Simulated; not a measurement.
The system is CuO2.

```
Cu O
1.0
     1.41261   -5.21075    0.00000
     1.41261    5.21075    0.00000
     0.00000    0.00000    4.34342
Cu O
2 4
Direct
  0.16725 0.83275 0.75000
  0.83275 0.16725 0.25000
  0.78897 0.21103 0.75000
  0.21103 0.78897 0.25000
  0.55149 0.44851 0.75000
  0.44851 0.55149 0.25000
```

The cell comes from a database or a generator and needn't be the stable form of this composition.

- Program: an electronic-structure code
- Task: relaxation of cell and atoms
- Functional: PBEsol
- Potentials or basis: built-in PAW
- Cutoff: 420 eV (not typed: the program's choice for these potentials)
- k mesh: 10 × 10 × 6
- Occupations: fermi-dirac, width 0.05 eV
- Spin: no spin polarisation
- Hubbard terms: Cu d U = 2 eV

At the start: volume 10.66 Å³/atom.

Where does the relaxation end?

It ends after 15 steps and the volume is 9.48 Å³/atom (-11.1 %); space group Cmcm (No. 63, to 0.05 Å).

Step by step:
```tsv
step	energy change (eV)	largest force (eV/Å)	volume (Å³)
1	0.0000	0.4894	63.94
2	-0.1420	0.2924	59.94
3	-0.1948	0.2057	55.68
4	-0.2000	0.1126	57.69
5	-0.2000	0.1351	57.94
6	-0.2036	0.0247	57.65
7	-0.2041	0.0152	57.58
8	-0.2044	0.0022	57.55
9	-0.1834	0.0044	57.55
10	-0.1883	0.0084	56.95
11	-0.1882	0.0031	56.96
12	-0.1882	0.0004	56.96
13	-0.1848	0.0006	56.96
14	-0.1853	0.0009	56.87
15	-0.1848	0.0009	56.87
```

Final structure:
```
Cu O
1.0
     1.39754   -4.83784    0.00000
     1.39754    4.83784    0.00000
     0.00000    0.00000    4.20602
Cu O
2 4
Direct
  0.15604 0.84396 0.75000
  0.84396 0.15604 0.25000
  0.78456 0.21544 0.75000
  0.21544 0.78456 0.25000
  0.52925 0.47075 0.75000
  0.47075 0.52925 0.25000
```

Caveat: the plane-wave basis is chosen anew once the cell has moved, so the energies of steps on either side of that aren't comparable; the pressure holds a Pulay correction of +1.0 GPa for the finite cutoff; the run has no spin polarisation; U without spin polarisation on a metal has little footing; the PAW data sets come from PBE, with cores solved anew for the run's functional, which leaves a small shift of forces and pressure.

Cost: the PBEsol+U cell relaxation behind this (6 atoms in its input) took 7.9 min on 2 threads of AMD EPYC 7571, with a peak memory of 0.75 GiB. Command: `dft run input.yaml --threads 2 --pin off --max-ram 5632MiB --backend cpu --events-out ev --progress --plain --runs-dir out`. The host was shared, so the time is rough. The program was a development build.
